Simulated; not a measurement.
# SiNi: relaxing cell and atoms and phonons, part 2 of 2

The task, for SiNi: 2 runs in a chain (relaxing cell and atoms and phonons).

DFT PBE, scalar-relativistic, plane waves, PAW.

## 3. Phonons

It takes the final geometry of step 2.

Contents of input.yaml:

```yaml
crystal:
  lattice:
    - [5.1512657775, 0.0, 0.0]
    - [0.0, 3.3771403233, 0.0]
    - [0.0, 0.0, 5.6196583375]
  atoms:
    - { symbol: Si, position: [0.3213379931, 0.75, 0.0841587078] }
    - { symbol: Si, position: [0.1786620069, 0.25, 0.5841587078] }
    - { symbol: Si, position: [0.8213379931, 0.75, 0.4158412922] }
    - { symbol: Si, position: [0.6786620069, 0.25, 0.9158412922] }
    - { symbol: Ni, position: [0.0082830256, 0.25, 0.1884903766] }
    - { symbol: Ni, position: [0.4917169744, 0.75, 0.6884903766] }
    - { symbol: Ni, position: [0.5082830256, 0.25, 0.3115096234] }
    - { symbol: Ni, position: [0.9917169744, 0.75, 0.8115096234] }
scf:
  occupations: { method: methfessel_paxton, width: 0.1 }
output:
  forces: true
  stress: true
  eigenvalues: true
kpoints:
  mp_grid: { grid: [8, 10, 6] }
hamiltonian:
  xc: pbe
phonons:
  method: dfpt
  dielectric: false
  eigenvectors: false
```

Launch:

```
> dft run input.yaml --threads 4 --pin off --max-ram 12288MiB --backend cpu --events-out ev --progress --plain --runs-dir out
```

What it wrote, shortened:

```text
Warning: RAYON_NUM_THREADS=4 ignored (pool sized by the plan → 4); use --threads N
zone centre: on kpoints.mp_grid the ground state, and the responses unless they are solved on pairs of k-points, stand on 156 of the mesh's 480 k-points, reduced under 2 symmetry operations, with k and −k counted as one. Each operation leaves every solved displacement unchanged or reverses it
[...]
Pseudopotentials: kind: paw
Pseudopotential: Si, paw, valence charge 4, recommended cutoff 420 eV (normal), Si.paw
Pseudopotential: Ni, paw, valence charge 18, recommended cutoff 420 eV (normal), Ni.paw
Functional definition: PBE
[...]
Crystal: 8 atoms, lattice volume = 97.763 Å³
Basis set: ecut = 420 eV, 1905 PW (Γ), exchange–correlation on 72×48×80 points (8 copies of the dense FFT grid, shifted against one another)
Bands: 53, of which v1, the nominal top of the filled ones, is band 44 counted from 1 (43 counted from 0)
[...]
  atom   8  Ni    -0.00041298     0.00000000     0.00000126
[...]
--- Stress (GPa, compression-positive) ---
       -0.001144      -0.000000       0.000000
       -0.000000       0.004034      -0.000000
        0.000000      -0.000000       0.000243
  P = ⅓ Tr σ = 0.0010 GPa (0.010 kbar)
--- Band table (eV; the first three rows and the last of 156) ---
[...]
--- Phonons (Γ-DFPT): 6 representative perturbations + reference, on 156 of 480 k-points (Σ response iterations 21) ---
  k mesh reduced under 2 symmetry operations, with k and −k counted as one. Each operation leaves every solved displacement unchanged or reverses it
  ASR residual: 2.678e-5 → 0.000e0 eV/Å²; symmetrization residual: 2.700e-6 eV/Å²
  ASR residual per site (eV/Å²): 1.21e-5 1.21e-5 1.21e-5 1.21e-5 2.68e-5 2.68e-5 2.68e-5 2.68e-5
  Γ frequencies (cm⁻¹): 0.00 0.00 0.00 150.11 162.90 184.76 192.27 196.90 214.35 218.31 225.64 252.04 275.63 288.83 289.70 290.87 315.11 319.35 332.01 335.08 355.57 377.13 381.45 394.73
  non-analytic LO–TO correction: not included (Born effective charges unavailable; polar crystals: no LO–TO splitting at Γ)
```

It took 3.7 min on 4 threads of Intel Xeon at 2.70GHz, shared host; peak memory 2.8 GiB.

The optical modes at Γ, the three translations left out (i: imaginary):

| cm⁻¹ | modes |
| --- | --- |
| 150 | 1 |
| 163 | 1 |
| 185 | 1 |
| 192 | 1 |
| 197 | 1 |
| 214 | 1 |
| 218 | 1 |
| 226 | 1 |
| 252 | 1 |
| 276 | 1 |
| 289 | 1 |
| 290 | 1 |
| 291 | 1 |
| 315 | 1 |
| 319 | 1 |
| 332 | 1 |
| 335 | 1 |
| 356 | 1 |
| 377 | 1 |
| 381 | 1 |
| 395 | 1 |

## 4. The runs side by side

What follows sums up all 2 parts.

```
step  volume (Å³/atom)  pressure (GPa)  energy (eV)  gap on the mesh (eV)  time
   2             12.22             0.0   -25906.158                  0.00  87 s
```

| quantity | value |
| --- | --- |
| relaxed cell, step 2 | a = 5.151 Å, b = 3.377 Å, c = 5.620 Å, α = 90.00°, β = 90.00°, γ = 90.00° |
| optical modes at Γ | 150 to 395 cm⁻¹ |

What this shows: All optical modes at Γ are real, so no distortion that keeps the cell lowers the energy to second order; that says nothing of other wave vectors. The final runs have no spin polarisation, so no magnetic state was tried and one may lie lower.
